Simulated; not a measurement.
# Al3GaN4: a line through a two-coordinate scan

Aim: follow the energy of Al₃GaN₄ (P-43m, No. 215; 8 atoms in the cell) along one coordinate, c/a of the conventional cell, with the other held at volume per atom = 9.18 Å³.

Method: DFT PBE, scalar-relativistic, plane waves, PAW.

16 further runs of the same task are left out: 16 set aside as unsound or not needed.

### Step 1. The starting structure

Symmetry: P-43m, No. 215, cubic system. The conventional cell has a = 4.439 Å, b = 4.439 Å, c = 4.439 Å, α = 90.00°, β = 90.00°, γ = 90.00°. Around Al (site symmetry -42m) lie 4 N at 1.91 Å. Ga (site symmetry -43m) is surrounded by 4 N at 1.97 Å. Around N (site symmetry 3m) lie 3 Al at 1.91 Å and 1 Ga at 1.97 Å.

Structure file:

```cif
data_structure
_symmetry_space_group_name_H-M 'P 1'
_symmetry_Int_Tables_number 1
_cell_length_a 4.4386
_cell_length_b 4.4386
_cell_length_c 4.4386
_cell_angle_alpha 90.000
_cell_angle_beta 90.000
_cell_angle_gamma 90.000
_cell_volume 87.44
loop_
_atom_site_label
_atom_site_type_symbol
_atom_site_fract_x
_atom_site_fract_y
_atom_site_fract_z
_atom_site_occupancy
Al1 Al 0.50000 0.50000 0.00000 1
Al2 Al 0.50000 0.00000 0.50000 1
Al3 Al 0.00000 0.50000 0.50000 1
Ga1 Ga 0.00000 0.00000 0.00000 1
N1 N 0.74405 0.74405 0.25595 1
N2 N 0.74405 0.25595 0.74405 1
N3 N 0.25595 0.74405 0.74405 1
N4 N 0.25595 0.25595 0.25595 1
```

It goes back to an entry of the Materials Project, which need not be the stable form.

It is the result of an earlier relaxation at this level (volume 10.93 Å³/atom; gap on the mesh: 3.31 eV).

### Step 2. Plan of the line

The energy is mapped over volume and the cell's shape.

The axes are (1) volume per atom: 7 values from 9.18 to 12.68 Å³; (2) c/a of the conventional cell: 7 values from 0.834 to 1.200.

Nothing else is relaxed (fractional coordinates fixed). Energies count from the relaxed crystal. Points are written as (first, second).

### Step 3. Point (9.18 Å³, 0.834)

Input file input.yaml:

```yaml
crystal:
  lattice:
    - [4.4499642621, 0.0, 0.0]
    - [0.0, 4.4499642621, 0.0]
    - [0.0, 0.0, 3.7094902089]
  atoms:
    - { symbol: Al, position: [0.5, 0.5, 0.0] }
    - { symbol: Al, position: [0.5, 0.0, 0.5] }
    - { symbol: Al, position: [0.0, 0.5, 0.5] }
    - { symbol: Ga, position: [0.0, 0.0, 0.0] }
    - { symbol: "N", position: [0.7440500565, 0.7440500565, 0.2559499435] }
    - { symbol: "N", position: [0.7440500565, 0.2559499435, 0.7440500565] }
    - { symbol: "N", position: [0.2559499435, 0.7440500565, 0.7440500565] }
    - { symbol: "N", position: [0.2559499435, 0.2559499435, 0.2559499435] }
basis:
  ecutwfc: 520.0
kpoints:
  mp_grid: { grid: [6, 6, 6] }
hamiltonian:
  xc: pbe
scf:
  occupations: { method: gaussian, width: 0.05 }
output:
  forces: true
  stress: true
  eigenvalues: true
```

Launch:

```
> dft run input.yaml --threads 2 --pin off --max-ram 4096MiB --backend cpu --events-out ev --progress --plain --runs-dir out
```

What it wrote:

```text
Warning: RAYON_NUM_THREADS=2 ignored (pool sized by the plan → 2); use --threads N
Engine: dft, x86_64-unknown-linux-gnu
Pseudopotentials: kind: paw
Pseudopotential: Al, paw, valence charge 3, recommended cutoff 420 eV (normal), Al.paw
Pseudopotential: Ga, paw, valence charge 13, recommended cutoff 420 eV (normal), Ga.paw
Pseudopotential: N, paw, valence charge 5, recommended cutoff 420 eV (normal), N.paw
Functional definition: PBE
  parameter kappa = 0.804
  parameter beta = 0.06672455060314922
  exchange = pbe_x(kappa = kappa, mu = beta*pi^2/3)
  correlation = pbe_c(beta = beta)
Crystal: 8 atoms, lattice volume = 73.456 Å³
Basis set: ecut = 520 eV, 1977 PW (Γ), exchange–correlation on 72×72×60 points (8 copies of the dense FFT grid, shifted against one another)
Bands: 29, of which v1, the nominal top of the filled ones, is band 21 counted from 1 (20 counted from 0)
Symmetry: 8 space group operations
Space group: P-42m (ITA 111), of the structure as read, at distance tolerance 4.2e-5 Å
k-points: 40 of 216 (time reversal used)
Non-local potential: Al, projectors of the file, l = 0: 2, l = 1: 2, l = 2: 1
Non-local potential: Ga, projectors of the file, l = 0: 2, l = 1: 2, l = 2: 3, l = 3: 1
Non-local potential: N, projectors of the file, l = 0: 2, l = 1: 2, l = 2: 1
PAW form: soft (Blöchl's): semilocal exchange-correlation on the pseudo side does not see the compensation charge
PAW one-centre angular grid: Al, 110 points (default); XC on 64 Gauss nodes
PAW one-centre angular grid: Ga, 590 points (default); XC on 64 Gauss nodes
PAW one-centre angular grid: N, 110 points (default); XC on 64 Gauss nodes
Initial density: superposition of atomic densities (neutral atoms: chi_scale 0, normalization atom), corrected by the library's trained network
Initial wavefunctions: pseudopotential atomic-orbital guess
Functional: x = pbe(κ = 0.804, μ = 0.2195149727645171), c = pbe(β = 0.06672455060314922)
SCF iter   1: F=—  HF=-6938.529267 eV  |F-HF|=—  |Δ(HF+E_count)|=         —  Δρ=2.05e-3  dr2=2.86e-3  ethr=1.77e-3  ⟨swp⟩=7.1  Hψ=6013  notcnv=0
preconditioner: auto → Resta (q_TF=auto, 2.486 Å⁻¹)  ε∞=4.2  [insulator: Δε(μ)=2.780 eV  Ē_g=15.684 eV  σ=0.050 eV  W_gap=1.00  n_scr=18 (ndim 8)  ℏωp=28.1 eV  f_vac=0.000  D(μ)=0.00/eV (n_scr^D=0)  ε∞_Penn≈4.2]
SCF iter   2: F=—  HF=-6938.528834 eV  |F-HF|=—  |Δ(HF+E_count)|=   4.33e-4  Δρ=1.01e-3  dr2=5.48e-4  ethr=6.80e-6  ⟨swp⟩=2.0  Hψ=2070  notcnv=0  defer=2
SCF iter   3: F=—  HF=-6938.528862 eV  |F-HF|=—  |Δ(HF+E_count)|=   2.81e-5  Δρ=2.60e-4  dr2=4.84e-5  ethr=1.30e-6  ⟨swp⟩=2.8  Hψ=1993  notcnv=0
automatic band count: iteration 3 solves 28 bands in place of 29: the levels show a gap, and the empty bands left out lie too high to hold charge; the band table lists the bands solved (type scf.n_extra_bands for more)
SCF iter   4: F=—  HF=-6938.528842 eV  |F-HF|=—  |Δ(HF+E_count)|=   2.03e-5  Δρ=9.02e-5  dr2=3.60e-6  ethr=1.15e-7  ⟨swp⟩=2.0  Hψ=1824  notcnv=0
SCF iter   5: F=—  HF=-6938.528841 eV  |F-HF|=—  |Δ(HF+E_count)|=   3.11e-7  Δρ=3.09e-5  dr2=4.36e-7  ethr=8.58e-9  ⟨swp⟩=2.8  Hψ=1858  notcnv=0
SCF iter   6: F=-6938.528842 eV  HF=-6938.528842 eV  |F-HF|=3.26e-10  |Δ(HF+E_count)|=   2.09e-7  Δρ=9.24e-6  dr2=3.75e-8  ethr=2.38e-10  ⟨swp⟩=8.1  Hψ=5039  notcnv=0
SCF 1 converged in 6 iterations: F = -6938.528842 eV  dr2 = 3.75e-8
SCF converged after 6 iterations
Free energy (F): -6938.528842 eV
Harris-Foulkes:  -6938.528842 eV  (|F-HF|=3.26e-10)
Internal energy: -6938.528842 eV  (E = F + TS)
E sigma→0 (E₀):  -6938.528842 eV
Fermi energy:    11.413468 eV
--- Per-component energies (eV) ---
  E_band       = 98.064726
  E_kinetic    = 750.899893
  E_local      = -2912.207315  (includes V_loc(G=0)·N_el)
  E_nonlocal   = 646.640653
  E_hartree    = 1295.241875
  E_xc         = -442.045018
  E_vxc        = -468.111044  (∫ρ·V_xc dr)
  E_paw        = -3908.851524  (= ΣΔE_a)
  E_vpaw       = -509.649205  (= ΣTr[D̂ρ^β])
  E_aug_tail   = 0.000028  (compensation charges beyond the density's cutoff)
  E_ewald      = -2368.207433
  E_smearing   = -0.000000  (= −TS)
  E_closure    = 0.000000  (closes the sum)
  Σ components = -6938.528842   (vs F -6938.528842, Δ=0.00e0)
--- Forces (eV/Å), atoms counted from 1 ---
  atom   1  Al     0.00000000     0.00000000     0.00000000
  atom   2  Al    -0.00000000     0.00000000     0.00000000
  atom   3  Al    -0.00000000     0.00000000     0.00000000
  atom   4  Ga    -0.00000000     0.00000000     0.00000000
  atom   5  N      0.12176503     0.12176503     0.23831668
  atom   6  N      0.12176503    -0.12176503    -0.23831668
  atom   7  N     -0.12176503     0.12176503    -0.23831668
  atom   8  N     -0.12176503    -0.12176503     0.23831668
  max |Σ_I F_I| component: 8.33e-17 eV/Å
--- Stress (GPa, compression-positive) ---
       39.685047       0.000000       0.000000
        0.000000      39.685047      -0.000000
        0.000000       0.000000      46.616413
  P = ⅓ Tr σ = 41.9955 GPa (419.955 kbar)
--- Band table (eV; the first three rows and the last of 40) ---
  k-point 0: bands = ["-6.6285", "-4.2761", "-4.2761", "-4.1341", "-3.1709", "-3.1202", "-2.4537", "-2.4537", "-1.6381", "2.8188", "3.7000", "5.3700", "6.3414", "6.3414", "7.9783", "7.9783", "8.0669", "8.0984", "9.4415", "9.4415", "10.0192", "12.8077", "13.7377", "13.7377", "14.2977", "16.3590", "19.6478", "19.7715"]
  k-point 1: bands = ["-6.4346", "-4.2846", "-4.2846", "-4.1992", "-3.1515", "-3.1142", "-2.3898", "-2.3898", "-1.9566", "3.0703", "3.9046", "5.4363", "6.5164", "6.5164", "7.3609", "7.3609", "7.5630", "7.6376", "9.2336", "9.2336", "9.2910", "13.5493", "14.7254", "14.7254", "15.1571", "16.6791", "19.9412", "20.0242"]
  k-point 2: bands = ["-5.8910", "-4.4835", "-4.3011", "-4.3011", "-3.1023", "-3.0994", "-2.5820", "-2.2558", "-2.2558", "3.7724", "4.4971", "5.7216", "6.4028", "6.4156", "6.4156", "6.6347", "7.0313", "7.0313", "7.9906", "8.6204", "8.6204", "15.3597", "16.5075", "16.6631", "16.6631", "17.5341", "20.0226", "20.5078"]
  k-point 39: bands = ["-4.7398", "-4.6681", "-4.6681", "-4.2212", "-3.0530", "-3.0354", "-2.4509", "-2.4509", "-2.3234", "2.2870", "2.8976", "2.9448", "2.9448", "8.0759", "8.2852", "8.3893", "8.3893", "9.4174", "9.4174", "9.4781", "9.9969", "15.6972", "16.9307", "16.9441", "16.9441", "19.5397", "19.5397", "19.5933"]
```

It took 9.3 s on 2 threads of Intel Xeon at 2.50GHz (Skylake/Cascade Lake), shared host; peak memory 0.41 GiB.

Energy on the map's scale: 253 meV/atom.

### Step 4. Point (9.18 Å³, 0.886)

input.yaml, as its differences from that of step 3:

```diff
@@ -2,5 +2,5 @@
   lattice:
-    - [4.4499642621, 0.0, 0.0]
-    - [0.0, 4.4499642621, 0.0]
-    - [0.0, 0.0, 3.7094902089]
+    - [4.3609409918, 0.0, 0.0]
+    - [0.0, 4.3609409918, 0.0]
+    - [0.0, 0.0, 3.8624854365]
   atoms:
```

Launch:

```
> dft run input.yaml --threads 2 --pin off --max-ram 4096MiB --backend cpu --events-out ev --progress --plain --runs-dir out
```

What it wrote:

```text
[... 35 lines left out ...]
SCF 1 converged in 6 iterations: F = -6938.652666 eV  dr2 = 3.99e-8
SCF converged after 6 iterations
Free energy (F): -6938.652666 eV
Harris-Foulkes:  -6938.652666 eV  (|F-HF|=1.78e-8)
Internal energy: -6938.652666 eV  (E = F + TS)
E sigma→0 (E₀):  -6938.652666 eV
Fermi energy:    11.316219 eV
--- Per-component energies (eV) ---
  E_band       = 96.680673
  E_kinetic    = 752.260720
  E_local      = -2917.592503  (includes V_loc(G=0)·N_el)
  E_nonlocal   = 646.998383
  E_hartree    = 1296.583643
  E_xc         = -442.423058
  E_vxc        = -468.568479  (∫ρ·V_xc dr)
  E_paw        = -3908.970953  (= ΣΔE_a)
  E_vpaw       = -509.594981  (= ΣTr[D̂ρ^β])
  E_aug_tail   = 0.000027  (compensation charges beyond the density's cutoff)
  E_ewald      = -2365.508925
  E_smearing   = -0.000000  (= −TS)
  E_closure    = -0.000000  (closes the sum)
  Σ components = -6938.652666   (vs F -6938.652666, Δ=0.00e0)
--- Forces (eV/Å), atoms counted from 1 ---
  atom   1  Al    -0.00000000     0.00000000     0.00000000
  atom   2  Al    -0.00000000     0.00000000     0.00000000
  atom   3  Al    -0.00000000     0.00000000     0.00000000
  atom   4  Ga    -0.00000000     0.00000000     0.00000000
  atom   5  N      0.06510564     0.06510564     0.18148114
  atom   6  N      0.06510564    -0.06510564    -0.18148114
  atom   7  N     -0.06510564     0.06510564    -0.18148114
  atom   8  N     -0.06510564    -0.06510564     0.18148114
  max |Σ_I F_I| component: 1.53e-16 eV/Å
--- Stress (GPa, compression-positive) ---
       42.302444       0.000000       0.000000
        0.000000      42.302444      -0.000000
        0.000000      -0.000000      48.639507
  P = ⅓ Tr σ = 44.4148 GPa (444.148 kbar)
--- Band table (eV; the first three rows and the last of 40) ---
  k-point 0: bands = ["-6.6594", "-4.3031", "-4.3031", "-4.1851", "-3.1550", "-3.1213", "-2.3743", "-2.3743", "-1.8255", "2.9755", "3.8716", "4.9166", "6.6299", "6.6299", "7.7162", "7.7162", "7.7798", "7.7837", "9.4253", "9.4253", "9.8444", "12.7880", "13.4519", "13.4519", "14.2869", "16.9158", "19.2458", "19.5459"]
  k-point 1: bands = ["-6.4805", "-4.3125", "-4.3125", "-4.2670", "-3.1402", "-3.1164", "-2.3208", "-2.3208", "-2.1301", "3.2151", "4.0550", "5.1109", "6.7836", "6.7836", "7.2092", "7.2092", "7.3061", "7.4008", "9.1896", "9.2339", "9.2339", "13.3879", "14.3215", "14.3215", "15.0665", "17.2299", "19.6660", "19.9432"]
  k-point 2: bands = ["-5.9761", "-4.5972", "-4.3304", "-4.3304", "-3.1067", "-3.1008", "-2.6864", "-2.2102", "-2.2102", "3.8637", "4.5836", "5.5996", "6.2792", "6.4087", "6.4087", "6.5133", "7.2396", "7.2396", "7.9675", "8.6812", "8.6812", "14.9743", "16.0886", "16.0886", "16.3047", "18.0175", "20.1578", "20.7436"]
  k-point 39: bands = ["-4.7856", "-4.7374", "-4.7374", "-4.2710", "-3.0531", "-3.0528", "-2.4423", "-2.4423", "-2.3547", "2.2197", "2.8554", "2.8889", "2.8889", "8.2376", "8.4485", "8.5472", "8.5472", "9.2759", "9.2759", "9.3372", "9.7710", "16.0430", "17.3414", "17.3505", "17.3505", "19.9552", "19.9552", "20.0989"]
```

It took 10 s on 2 threads of Intel Xeon at 2.50GHz (Skylake/Cascade Lake), shared host; peak memory 0.41 GiB.

That is 238 meV/atom from the zero.

### Step 5. The run at (9.18 Å³, 1.000)

input.yaml, as its differences from that of step 4:

```diff
@@ -2,5 +2,5 @@
   lattice:
-    - [4.3609409918, 0.0, 0.0]
-    - [0.0, 4.3609409918, 0.0]
-    - [0.0, 0.0, 3.8624854365]
+    - [4.1880233251, 0.0, 0.0]
+    - [0.0, 4.1880233251, 0.0]
+    - [0.0, 0.0, 4.1880233251]
   atoms:
```

Launch:

```
> dft run input.yaml --threads 2 --pin off --max-ram 4096MiB --backend cpu --events-out ev --progress --plain --runs-dir out
```

What it wrote:

```text
Warning: RAYON_NUM_THREADS=2 ignored (pool sized by the plan → 2); use --threads N
Engine: dft, x86_64-unknown-linux-gnu
Pseudopotentials: kind: paw
Pseudopotential: Al, paw, valence charge 3, recommended cutoff 420 eV (normal), Al.paw
Pseudopotential: Ga, paw, valence charge 13, recommended cutoff 420 eV (normal), Ga.paw
Pseudopotential: N, paw, valence charge 5, recommended cutoff 420 eV (normal), N.paw
Functional definition: PBE
  parameter kappa = 0.804
  parameter beta = 0.06672455060314922
  exchange = pbe_x(kappa = kappa, mu = beta*pi^2/3)
  correlation = pbe_c(beta = beta)
Crystal: 8 atoms, lattice volume = 73.456 Å³
Basis set: ecut = 520 eV, 1935 PW (Γ), exchange–correlation on 64×64×64 points (8 copies of the dense FFT grid, shifted against one another)
Bands: 29, of which v1, the nominal top of the filled ones, is band 21 counted from 1 (20 counted from 0)
Symmetry: 24 space group operations
Space group: P-43m (ITA 215), of the structure as read, at distance tolerance 4.2e-5 Å
k-points: 20 of 216 (time reversal used)
Non-local potential: Al, projectors of the file, l = 0: 2, l = 1: 2, l = 2: 1
Non-local potential: Ga, projectors of the file, l = 0: 2, l = 1: 2, l = 2: 3, l = 3: 1
Non-local potential: N, projectors of the file, l = 0: 2, l = 1: 2, l = 2: 1
PAW form: soft (Blöchl's): semilocal exchange-correlation on the pseudo side does not see the compensation charge
PAW one-centre angular grid: Al, 110 points (default); XC on 64 Gauss nodes
PAW one-centre angular grid: Ga, 590 points (default); XC on 64 Gauss nodes
PAW one-centre angular grid: N, 110 points (default); XC on 64 Gauss nodes
Initial density: superposition of atomic densities (neutral atoms: chi_scale 0, normalization atom), corrected by the library's trained network
Initial wavefunctions: pseudopotential atomic-orbital guess
Functional: x = pbe(κ = 0.804, μ = 0.2195149727645171), c = pbe(β = 0.06672455060314922)
SCF iter   1: F=—  HF=-6938.802482 eV  |F-HF|=—  |Δ(HF+E_count)|=         —  Δρ=1.83e-3  dr2=2.22e-3  ethr=1.77e-3  ⟨swp⟩=7.5  Hψ=2998  notcnv=0
preconditioner: auto → Resta (q_TF=auto, 2.486 Å⁻¹)  ε∞=4.1  [insulator: Δε(μ)=3.547 eV  Ē_g=15.937 eV  σ=0.050 eV  W_gap=1.00  n_scr=18 (ndim 8)  ℏωp=28.1 eV  f_vac=0.000  D(μ)=0.00/eV (n_scr^D=0)  ε∞_Penn≈4.1]
SCF iter   2: F=—  HF=-6938.802150 eV  |F-HF|=—  |Δ(HF+E_count)|=   3.32e-4  Δρ=9.74e-4  dr2=5.02e-4  ethr=5.29e-6  ⟨swp⟩=1.9  Hψ=1054  notcnv=0  defer=2
SCF iter   3: F=—  HF=-6938.802221 eV  |F-HF|=—  |Δ(HF+E_count)|=   7.11e-5  Δρ=2.38e-4  dr2=4.74e-5  ethr=1.20e-6  ⟨swp⟩=2.5  Hψ=992  notcnv=0  defer=1
automatic band count: iteration 3 solves 28 bands in place of 29: the levels show a gap, and the empty bands left out lie too high to hold charge; the band table lists the bands solved (type scf.n_extra_bands for more)
SCF iter   4: F=—  HF=-6938.802186 eV  |F-HF|=—  |Δ(HF+E_count)|=   3.49e-5  Δρ=9.44e-5  dr2=4.16e-6  ethr=1.13e-7  ⟨swp⟩=2.0  Hψ=916  notcnv=0  defer=1
SCF iter   5: F=—  HF=-6938.802187 eV  |F-HF|=—  |Δ(HF+E_count)|=   1.55e-6  Δρ=2.90e-5  dr2=3.61e-7  ethr=9.90e-9  ⟨swp⟩=2.5  Hψ=954  notcnv=0  defer=1
SCF iter   6: F=-6938.802188 eV  HF=-6938.802188 eV  |F-HF|=3.22e-8  |Δ(HF+E_count)|=   3.25e-7  Δρ=9.98e-6  dr2=4.82e-8  ethr=2.38e-10  ⟨swp⟩=8.2  Hψ=2501  notcnv=0
SCF 1 converged in 6 iterations: F = -6938.802188 eV  dr2 = 4.82e-8
SCF converged after 6 iterations
Free energy (F): -6938.802188 eV
Harris-Foulkes:  -6938.802188 eV  (|F-HF|=3.22e-8)
Internal energy: -6938.802188 eV  (E = F + TS)
E sigma→0 (E₀):  -6938.802188 eV
Fermi energy:    11.303655 eV
--- Per-component energies (eV) ---
  E_band       = 95.487121
  E_kinetic    = 753.349638
  E_local      = -2922.197929  (includes V_loc(G=0)·N_el)
  E_nonlocal   = 647.294450
  E_hartree    = 1297.773741
  E_xc         = -442.730056
  E_vxc        = -468.939903  (∫ρ·V_xc dr)
  E_paw        = -3909.084835  (= ΣΔE_a)
  E_vpaw       = -509.578751  (= ΣTr[D̂ρ^β])
  E_aug_tail   = 0.000034  (compensation charges beyond the density's cutoff)
  E_ewald      = -2363.207231
  E_smearing   = -0.000000  (= −TS)
  E_closure    = -0.000000  (closes the sum)
  Σ components = -6938.802188   (vs F -6938.802188, Δ=0.00e0)
--- Forces (eV/Å), atoms counted from 1 ---
  atom   1  Al    -0.00000000     0.00000000     0.00000000
  atom   2  Al    -0.00000000     0.00000000     0.00000000
  atom   3  Al    -0.00000000    -0.00000000     0.00000000
  atom   4  Ga    -0.00000000     0.00000000     0.00000000
  atom   5  N     -0.03353279    -0.03353279     0.03353279
  atom   6  N     -0.03353279     0.03353279    -0.03353279
  atom   7  N      0.03353279    -0.03353279    -0.03353279
  atom   8  N      0.03353279     0.03353279     0.03353279
  max |Σ_I F_I| component: 1.67e-16 eV/Å
--- Stress (GPa, compression-positive) ---
       46.323348      -0.000000       0.000000
        0.000000      46.323348      -0.000000
        0.000000      -0.000000      46.323348
  P = ⅓ Tr σ = 46.3233 GPa (463.233 kbar)
--- Band table (eV; the first three rows and the last of 20) ---
  k-point 0: bands = ["-6.6855", "-4.2930", "-4.2930", "-4.2930", "-3.1289", "-3.1289", "-2.2018", "-2.2018", "-2.2018", "3.1819", "4.2406", "4.2406", "7.2814", "7.2814", "7.2814", "7.3162", "7.3162", "7.3162", "9.5076", "9.5076", "9.5076", "13.0799", "13.0799", "13.0799", "14.2801", "17.5166", "19.0670", "19.0670"]
  k-point 1: bands = ["-6.5325", "-4.4075", "-4.3016", "-4.3016", "-3.1258", "-3.1207", "-2.4513", "-2.1659", "-2.1659", "3.4613", "4.3866", "4.5203", "6.9127", "6.9640", "6.9640", "7.0312", "7.4248", "7.4248", "8.9449", "9.3546", "9.3546", "13.4726", "13.7408", "13.7408", "14.9205", "17.9771", "19.3659", "19.5497"]
  k-point 2: bands = ["-6.0969", "-4.8077", "-4.3182", "-4.3182", "-3.1197", "-3.1003", "-2.8565", "-2.0929", "-2.0929", "4.0851", "4.8032", "5.2579", "6.1036", "6.3556", "6.4201", "6.4201", "7.7688", "7.7688", "7.7983", "8.9263", "8.9263", "14.6137", "15.1712", "15.1712", "15.9573", "18.8974", "20.1792", "20.6970"]
  k-point 19: bands = ["-4.8041", "-4.8041", "-4.8041", "-4.3136", "-3.0556", "-3.0556", "-2.4139", "-2.4139", "-2.4139", "2.1660", "2.8361", "2.8361", "2.8361", "8.6910", "8.6910", "8.6910", "8.8943", "8.8943", "9.1678", "9.1678", "9.1678", "16.4180", "17.8364", "17.8364", "17.8364", "19.9171", "20.2184", "20.2184"]
```

It took 5.2 s on 2 threads of Intel Xeon at 2.50GHz (Skylake/Cascade Lake), shared host; peak memory 0.37 GiB.

That is 219 meV/atom from the zero.

(Continued in part 2 of 2.)
